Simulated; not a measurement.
# H₂BrO (doublet): from Hartree-Fock to the top rungs at distance Br1–H2 along a hydrogen transfer = 2.106 Å, cc-pVDZ, part 2 of 2

Gaussian basis; cc-pVDZ, core rule «outside noble gas», up to 15 orbitals frozen. The steps go on from the part before.

### Step 11. CASSCF and MRCISD+Q, 15 electrons in 10 orbitals

in.yaml reads:

```yaml
crystal:
  periodic: [false, false, false]
  atoms:
    - {symbol: Br, position_ang: [-2.137465, 0.234988, 0.000000]}
    - {symbol: H, position_ang: [-0.031465, 0.234988, 0.000000]}
    - {symbol: O, position_ang: [0.958535, 0.234988, 0.000000]}
    - {symbol: H, position_ang: [1.210394, -0.704963, 0.000000]}
basis:
  gaussian: {orbitals: cc-pVDZ}
magnetization: {spin_polarized: false, initial_magnetization: 1}
correlation: {method: fic_mrcisd_q, electrons: outside_noble_gas, active_space: {window: {electrons: 15, orbitals: 10}, shells: [{species: Br, l: s, shell: 4}, {species: Br, l: p, shell: 4}, {species: H, l: s, shell: 1}, {species: O, l: s, shell: 2}, {species: O, l: p, shell: 2}]}}
```

Command:

```sh
$ dft run in.yaml --threads 1 --pin off --events-out ev --progress --plain --max-ram 2393MiB
```

Log, shortened:

```text
Functional definition: HF
  name "HF"
  cite "Fock, Z. Phys. 61, 126 (1930) doi:10.1007/BF01340294"
  parent pbe
[...]
910 factors; integrals over basis functions are off by at most 1.7e-7 eV
[...]
mean field -72066.05868371 eV, -2648.3788084974 hartree, gradient 3.2e-6 eV, S^2 0.750000; 12 other end points of the search recorded, 0 dependent functions left out
reference -72066.05868371 eV, -2648.3788084974 hartree; 23, 22 occupied and 28, 29 virtual orbitals, 910 factors
state -72067.52450552 eV, -2648.4326764553 hartree
contracted CI cycle   1: correlation 0.00000000 eV, 0.0000000000 hartree, residual 2.70e1 eV
contracted CI cycle   2: correlation -6.71263718 eV, -0.2466848663 hartree, residual 4.94e0 eV
contracted CI cycle   3: correlation -6.94788447 eV, -0.2553300450 hartree, residual 1.08e0 eV
contracted CI cycle   4: correlation -6.95976274 eV, -0.2557665631 hartree, residual 2.78e-1 eV
contracted CI cycle   5: correlation -6.96057663 eV, -0.2557964732 hartree, residual 6.21e-2 eV
contracted CI cycle   6: correlation -6.96061224 eV, -0.2557977817 hartree, residual 1.41e-2 eV
contracted CI cycle   7: correlation -6.96061435 eV, -0.2557978592 hartree, residual 3.38e-3 eV
contracted CI cycle   8: correlation -6.96061446 eV, -0.2557978634 hartree, residual 8.49e-4 eV
state -72067.52450552 eV, -2648.4326764553 hartree; corrected -72075.04381404 eV, -2648.7090059467 hartree
Total energy: -72075.04381404 eV, -2648.7090059467 hartree
Checks for a lower state left out: starts, orbital_swaps
```

Run time: 11 s. Hardware: 1 thread of Arm Neoverse V1, shared host; peak memory 0.55 GiB.

From the report: 2,648 determinants; active occupations 2.00, 2.00, 2.00, 2.00, 2.00, 1.98, 1.98, 1.00, 0.02, 0.02.

### Step 12. CASSCF and NEVPT2, 15 electrons in 10 orbitals

in.yaml reads:

```yaml
crystal:
  periodic: [false, false, false]
  atoms:
    - {symbol: Br, position_ang: [-2.137465, 0.234988, 0.000000]}
    - {symbol: H, position_ang: [-0.031465, 0.234988, 0.000000]}
    - {symbol: O, position_ang: [0.958535, 0.234988, 0.000000]}
    - {symbol: H, position_ang: [1.210394, -0.704963, 0.000000]}
basis:
  gaussian: {orbitals: cc-pVDZ}
magnetization: {spin_polarized: false, initial_magnetization: 1}
correlation: {method: sc_nevpt2, electrons: outside_noble_gas, active_space: {window: {electrons: 15, orbitals: 10}, shells: [{species: Br, l: s, shell: 4}, {species: Br, l: p, shell: 4}, {species: H, l: s, shell: 1}, {species: O, l: s, shell: 2}, {species: O, l: p, shell: 2}]}}
```

Launched as before.

Log, shortened:

```text
Functional definition: HF
  name "HF"
  cite "Fock, Z. Phys. 61, 126 (1930) doi:10.1007/BF01340294"
  parent pbe
[...]
910 factors; integrals over basis functions are off by at most 1.7e-7 eV
[...]
mean field -72066.05868371 eV, -2648.3788084974 hartree, gradient 3.2e-6 eV, S^2 0.750000; 12 other end points of the search recorded, 0 dependent functions left out
reference -72066.05868371 eV, -2648.3788084974 hartree; 23, 22 occupied and 28, 29 virtual orbitals, 910 factors
state -72067.52450552 eV, -2648.4326764553 hartree
state -72067.52450552 eV, -2648.4326764553 hartree; corrected -72073.70102830 eV, -2648.6596594808 hartree
Total energy: -72073.70102830 eV, -2648.6596594808 hartree
Checks for a lower state left out: starts, orbital_swaps
```

Run time: 7 s. Hardware: 1 thread of Arm Neoverse V1, shared host.

From the report: 2,648 determinants; active occupations 2.00, 2.00, 2.00, 2.00, 2.00, 1.98, 1.98, 1.00, 0.02, 0.02.

### Step 13. Natural occupations

Natural occupations of the CASSCF valence state about the gap (report; correlated orbitals 4 to 10): 1.999, 1.999, 1.979, 1.976, 1.000, 0.024, 0.022. The count of effectively unpaired electrons, Σ n²(2 − n)², is 1.01; a single determinant of this spin has 1.

### Step 14. The ladder

The yardstick is UCCSDT(Q), where the cluster series has nearly closed. Rows without a time come out of other runs: HF, MP2 and CCSD of CCSD(T), CCSDT of CCSDT(Q), CASSCF and MRCISD of the multireference runs. The times of RCCSD(T), UCCSD(T) include forces.

Differences are taken before rounding.

```tsv
method	energy from the lowest RHF (meV)	from UCCSDT(Q) (meV)	time
RHF	0.0	+9026.5	
UHF	-96.0	+8930.5	
RMP2	-8263.3	+763.1	
UMP2	-8249.5	+777.0	
CISD	-8183.6	+842.8	9 s
RCCSD	-8872.5	+154.0	
UCCSD	-8876.7	+149.8	
RCCSD(T)	-8996.0	+30.4	37 s
UCCSD(T)	-8998.5	+28.0	35 s
BCCD(T)	-8996.2	+30.3	15 s
RCCSDT	-9006.0	+20.5	
UCCSDT	-9008.2	+18.3	
RCCSDT(Q)	-9024.2	+2.2	58 s
UCCSDT(Q)	-9026.5	0	48 s
CASSCF pair	-585.8	+8440.6	
NEVPT2 pair	-8298.0	+728.5	9 s
MRCISD pair	-8281.2	+745.3	
MRCISD+Q pair	-8956.6	+69.9	9 s
CASSCF valence	-1465.9	+7560.6	
NEVPT2 valence	-7642.4	+1384.1	7 s
MRCISD valence	-8426.5	+600.0	
MRCISD+Q valence	-8985.2	+41.3	11 s
```

Among the levels timed on like hardware and quicker than the yardstick, those that no quicker one beats, quickest first: NEVPT2 valence (7 s, +1384.1 meV); NEVPT2 pair (9 s, +728.5 meV); MRCISD+Q pair (9 s, +69.9 meV); MRCISD+Q valence (11 s, +41.3 meV); BCCD(T) (15 s, +30.3 meV); UCCSD(T) (35 s, +28.0 meV).

### Step 15. Results

What follows sums up all 2 parts.

```
                         quantity                                                                     value
   UCCSDT(Q) below the RHF energy                                                                -9.0265 eV
              RMP2 from UCCSDT(Q)                                                                +763.1 meV
              UMP2 from UCCSDT(Q)                                                                +777.0 meV
             RCCSD from UCCSDT(Q)                                                                +154.0 meV
          RCCSD(T) from UCCSDT(Q)                                                                 +30.4 meV
          UCCSD(T) from UCCSDT(Q)                                                                 +28.0 meV
         RCCSDT(Q) from UCCSDT(Q)                                                                  +2.2 meV
       NEVPT2 pair from UCCSDT(Q)                                                                +728.5 meV
     MRCISD+Q pair from UCCSDT(Q)                                                                 +69.9 meV
    NEVPT2 valence from UCCSDT(Q)                                                               +1384.1 meV
levels within 1 kcal/mol (43 meV)  RCCSD(T), UCCSD(T), BCCD(T), RCCSDT, UCCSDT, RCCSDT(Q), MRCISD+Q valence
                    T1 diagnostic                                                                     0.011
   effectively unpaired electrons                                                                      1.01
```

What this shows: RCCSD(T) lands +30.4 meV from the yardstick (0.3 % of the correlation energy). One determinant dominates. Of the multireference levels listed MRCISD+Q valence comes nearest in total energy (+41.3 meV), which doesn't show that its space is the better one. These misses are within one basis, not against nature; the frozen cores of restricted and unrestricted runs differ, which can shift their rows.

UCCSD(T) reaches 28.0 meV from the reference in 35 s, where UCCSDT(Q) took 48 s; the quickest level in the cost chart, NEVPT2 valence, takes 7 s and misses by 1384.1 meV.
